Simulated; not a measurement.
# Ge (I4_1/amd): scan of the energy under strain

What does a strain cost in Ge (I4_1/amd)? Wanted for Ge (I4_1/amd): a scan of the energy under strain.

Computed with an electronic-structure code through its Python package. Level of theory: DFT LDA, plane waves, PAW.

## 1. The structure

It takes space group I4_1/amd (No. 141, tetragonal). The conventional cell has a = 5.149 Å, b = 5.149 Å, c = 2.795 Å, α = 90.00°, β = 90.00°, γ = 90.00°. Ge (site symmetry -4m2) has 6 Ge at 2.67 to 2.79 Å as nearest neighbours.

No structure file is read: the coordinates are typed or built in the script.

## 2. Script

ge_strain.py

```python
"""Energy of Ge under tetragonal strain, ions carried with the cell."""

import argparse
import logging
import sys
import warnings

import dft
import numpy as np

logging.basicConfig(stream=sys.stdout, format="%(name)s: %(message)s")
log = logging.getLogger("run")
log.setLevel(logging.INFO)

parser = argparse.ArgumentParser(description="Energy of Ge under tetragonal strain, ions carried with the cell.")
parser.add_argument("--scf-tol", type=float, required=True, help="SCF tolerance (eV)")
parser.add_argument("--filling", required=True, help="how the bands are filled")
parser.add_argument("--sigma", type=float, default=0.05, help="smearing width (eV)")
parser.add_argument("--functional", required=True, help="exchange-correlation functional")
parser.add_argument("--cutoff-ev", type=float, required=True, help="plane-wave cutoff (eV)")
parser.add_argument("--kgrid", type=int, nargs=3, required=True, help="k-point sampling")
args = parser.parse_args()

VECTORS = np.array([
    [-2.57449, 2.57449, 1.39741],
    [2.57449, -2.57449, 1.39741],
    [2.57449, 2.57449, -1.39741],
])
SITES = [
    ("Ge", (0.25, 0.75, 0.5)),
    ("Ge", (0.5, 0.5, 0.0)),
]


def crystal_on(cell):
    crystal = dft.Crystal(lattice=dft.Lattice.of(cell))
    for symbol, position in SITES:
        crystal = crystal.atom(symbol, position)
    return crystal

warnings.simplefilter("ignore", dft.DeckWarning)

# clamped ions: the fractional positions stay as typed
values = np.linspace(-0.03, 0.03, 7)
energies = []
for d in values:
    strain = np.diag([d, d, (1 + d) ** -2 - 1])
    cell = VECTORS @ (np.eye(3) + strain)
    setup = (
        crystal_on(cell).calculation()
        .scf(tolerance=args.scf_tol)
        .occupations(args.filling, width=args.sigma)
        .functional(args.functional)
        .basis(args.cutoff_ev)
        .kpoints(*args.kgrid)
        .stress()
    )
    summary = setup.run(threads=1, backend="cpu").report
    energies.append(summary["free_energy_ev"] / len(SITES))
    s = summary["stress_gpa"]
    log.info(f"d = {d:+.4f}  stress xx yy zz xy (GPa, compression positive): {s[0][0]:8.3f} {s[1][1]:8.3f} {s[2][2]:8.3f} {s[0][1]:8.3f}")
energies = np.array(energies)

for value, e in zip(values, energies):
    log.info(f"strain {value:7.3f}   E - Emin = {1000 * (e - energies.min()):9.3f} meV/atom")
np.savetxt("strain.csv", np.column_stack([values, energies]), fmt="%.6f", delimiter=",", header="strain,energy_eV_per_atom")
curvature = 2 * np.polyfit(values, energies, 3)[1]
volume = abs(np.linalg.det(VECTORS)) / len(SITES)
log.info(f"d2E/dd2 over the volume: {curvature / volume * 160.21766:.1f} GPa")
```

## 3. Running it

Command:

```
$ python ge_strain.py --scf-tol 1e-10 --filling Marzari-Vanderbilt --functional lda --cutoff-ev 520.0 --kgrid 14 14 14
```

The program printed:

```text
run: d = -0.0300  stress xx yy zz xy (GPa, compression positive):   -0.332   -0.332   -4.633    0.000
run: d = -0.0200  stress xx yy zz xy (GPa, compression positive):   -1.537   -1.537   -3.758    0.000
run: d = -0.0100  stress xx yy zz xy (GPa, compression positive):   -2.649   -2.649   -2.425    0.000
run: d = +0.0000  stress xx yy zz xy (GPa, compression positive):   -3.339   -3.339   -1.307    0.000
run: d = +0.0100  stress xx yy zz xy (GPa, compression positive):   -3.316   -3.316   -0.838   -0.000
run: d = +0.0200  stress xx yy zz xy (GPa, compression positive):   -3.865   -3.865    1.226    0.000
run: d = +0.0300  stress xx yy zz xy (GPa, compression positive):   -4.442   -4.442    3.717    0.000
run: strain  -0.030   E - Emin =     8.852 meV/atom
run: strain  -0.020   E - Emin =     2.166 meV/atom
run: strain  -0.010   E - Emin =     0.000 meV/atom
run: strain   0.000   E - Emin =     2.723 meV/atom
run: strain   0.010   E - Emin =     7.302 meV/atom
run: strain   0.020   E - Emin =    15.277 meV/atom
run: strain   0.030   E - Emin =    29.656 meV/atom
run: d2E/dd2 over the volume: 329.0 GPa
```

Wall time 75 s (1 thread of Arm Neoverse V2, shared host); peak memory 0.51 GiB.

File strain.csv afterwards:

```csv
# strain,energy_eV_per_atom
-0.030000,-4215.525320
-0.020000,-4215.532006
-0.010000,-4215.534172
0.000000,-4215.531449
0.010000,-4215.526870
0.020000,-4215.518895
0.030000,-4215.504516
```

## 4. Run by run

The 7 runs, in the order started:

```csv
run,strain,energy from run 3 (meV/atom),pressure (GPa),SCF cycles,CPU time (s)
1,-0.030,8.85,-1.77,7,9.3
2,-0.020,2.17,-2.28,9,11
3,-0.010,0.00,-2.57,9,10
4,0.000,2.72,-2.66,8,11
5,0.010,7.30,-2.49,9,11
6,0.020,15.28,-2.17,7,11
7,0.030,29.66,-1.72,8,11
```

Energies are free energies F = E - TS of the smeared occupations. 

## 5. What came out

```
                  quantity           value
curvature under the strain       329.0 GPa
             runs compared               7
           range of energy  29.66 meV/atom
      lowest point, strain          -0.010
```

In words: The curve has its lowest point inside the range, at -0.010. The ends stand 8.85 and 29.7 meV/atom above it. The unstrained cell isn't the minimum along this strain, so the curvature isn't an elastic constant at equilibrium. The curvature belongs to this strain pattern and to the cell's stress; it equals a single elastic constant only for simple patterns. In a metal a curvature from energy changes of a few meV or less hangs on mesh and smearing, in size and even in sign. This isn't the structure that Ge takes at ambient conditions. The ions keep their fractional positions (clamped ions). 
